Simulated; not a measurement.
# Si (Ia-3): projected density of states, by script

A script is to give a projected density of states; the system is Si (Ia-3).

Computed with an electronic-structure code through its Python package. Level of theory: DFT PBE+D3(BJ) with three-body term, plane waves, PAW.

## 1. The system

Symmetry: Ia-3, No. 206, cubic system. Conventional cell: a = 6.636 Å, b = 6.636 Å, c = 6.636 Å, α = 90.00°, β = 90.00°, γ = 90.00°. Si (site symmetry 3) has 4 Si at 2.31 to 2.39 Å as nearest neighbours.

The script holds or builds the structure itself.

## 2. Script

File run_pdos.py:

```python
# -*- coding: utf-8 -*-
"""Projected density of states of Si."""

from collections import Counter
import json

import dft as az
import matplotlib.pyplot as plt
import numpy as np


def main():
    vectors = np.array([
        [-3.318, 3.318, 3.318],
        [3.318, -3.318, 3.318],
        [3.318, 3.318, -3.318],
    ])
    crystal = (
        az.Lattice.of(vectors)
        .atom("Si", (0.2006, 0.2006, 0.2006))
        .atom("Si", (0.5, 0.0, 0.2994))
        .atom("Si", (0.2994, 0.5, 0.0))
        .atom("Si", (0.0, 0.2994, 0.5))
        .atom("Si", (0.7994, 0.7994, 0.7994))
        .atom("Si", (0.5, 0.0, 0.7006))
        .atom("Si", (0.7006, 0.5, 0.0))
        .atom("Si", (0.0, 0.7006, 0.5))
    )

    job = crystal.calculation()
    job = job.functional("pbe", dispersion="d3bjatm").basis(31 * az.Ry)
    job = job.kpoints(mesh=(6, 6, 6)).occupations("fermi_dirac", width=0.15)
    job = job.scf(tolerance=1e-09)
    job = job.scf(extra_bands=22).density_of_states(projected=True, method="smearing", broadening_width=0.15, energy_step=0.1)
    res = job.run(events_out="events.ndjson")
    report = res.report
    with open("events.ndjson") as stream:
        kinds = Counter(json.loads(line)["event"] for line in stream)
    print("events:", {kind: kinds[kind] for kind in ("scf_iter", "scf_done", "notice", "finished")})

    dos = res.density_of_states()
    energy = np.asarray(dos.energies_ev) - dos.fermi_ev
    curves = {}
    for site in res.projected_density_of_states().sites:
        for shell in site.shells:
            weight = sum(np.sum(curve.g_bin_mean_per_ev, axis=0) for curve in shell.curves)
            name = f"{site.species} {shell.label}"
            curves[name] = curves.get(name, 0) + weight

    window = (energy > -6) & (energy < 4)
    fig, ax = plt.subplots(figsize=(5.5, 3.5))
    for name, g in curves.items():
        if g[window].max() > 0.05:
            ax.plot(energy[window], g[window], label=name, lw=1)
            print(f"{name:8s} peak {g[window].max():7.3f} states/eV at {energy[window][g[window].argmax()]:6.2f} eV")
    ax.set(xlabel="E - E_F (eV)", ylabel="states/eV")
    ax.legend(fontsize=7)
    fig.tight_layout()
    fig.savefig("pdos.png", dpi=100)


if __name__ == "__main__":
    main()
```

## 3. The input behind the calls

The package turns the script's settings into the engine's input:

```yaml
crystal:
  lattice:
    - [-3.318, 3.318, 3.318]
    - [3.318, -3.318, 3.318]
    - [3.318, 3.318, -3.318]
  atoms:
    - { symbol: Si, position: [0.2006, 0.2006, 0.2006] }
    - { symbol: Si, position: [0.5, 0.0, 0.2994] }
    - { symbol: Si, position: [0.2994, 0.5, 0.0] }
    - { symbol: Si, position: [0.0, 0.2994, 0.5] }
    - { symbol: Si, position: [0.7994, 0.7994, 0.7994] }
    - { symbol: Si, position: [0.5, 0.0, 0.7006] }
    - { symbol: Si, position: [0.7006, 0.5, 0.0] }
    - { symbol: Si, position: [0.0, 0.7006, 0.5] }
basis:
  ecutwfc: 421.77648681281397
kpoints:
  mp_grid:
    grid: [6, 6, 6]
hamiltonian:
  xc: pbe
  dispersion: d3bjatm
scf:
  n_extra_bands: 22
  convergence:
    dr2_threshold: 1.0e-09
  occupations:
    method: fermi_dirac
    width: 0.15
output:
  dos:
    de: 0.1
    method:
      smearing:
        sigma: 0.15
    projected: true
```

## 4. Running it

Started as:

```sh
python run_pdos.py
```

The log of the run:

```text
events: {'scf_iter': 8, 'scf_done': 1, 'notice': 2, 'finished': 1}
Si 3S    peak   1.525 states/eV at   1.49 eV
Si 3P    peak   6.282 states/eV at  -2.31 eV
```

Wall time 8.3 s (1 thread of Arm Neoverse V1, shared host); peak memory 0.47 GiB.

## 5. The run's own record

From the engine's report, whether the script printed it or not:

| item | value |
| --- | --- |
| SCF cycles in all | 8 |
| k-points solved | 18 |
| plane waves | 2899 |
| bands | 38 |
| valence electrons | 32 |
| free energy (eV) | -5087.86527 |
| Fermi level (eV) | 7.498 |
| lowest empty less highest filled level on the mesh, by band count (eV) | 0.000 |

## 6. The density of states that the run wrote

From dos.tsv among the run's results, states per cell in windows of 2 eV from the Fermi level (on a coarse mesh the curve is spiky, and it ends where the bands solved end):

| from | to | states |
| --- | --- | --- |
| -10 | -8 | 4.46 |
| -8 | -6 | 4.44 |
| -6 | -4 | 5.29 |
| -4 | -2 | 8.95 |
| -2 | 0 | 4.94 |
| 0 | 2 | 6.00 |
| 2 | 4 | 9.58 |
| 4 | 6 | 9.61 |
| 6 | 8 | 9.46 |

## 7. Summary of results

| quantity | value |
| --- | --- |
| free energy | -5087.8653 eV (-635.9832 eV/atom) |
| gap on the mesh | none |

In words: Filled and empty levels meet on the mesh: no gap at this level. Peaks are the largest values inside the energy window taken; deeper bands lie outside it. This isn't the structure that Si takes at ambient conditions. Curves are summed over the cell's atoms. Only shells that the potentials hold have channels, so projections don't add up to the total, least of all where a shell is missing (p of most metals); heights and places of peaks move with the mesh. The computed bands are complete only to about 7.8 eV above the Fermi level; beyond that the density of states is undercounted.
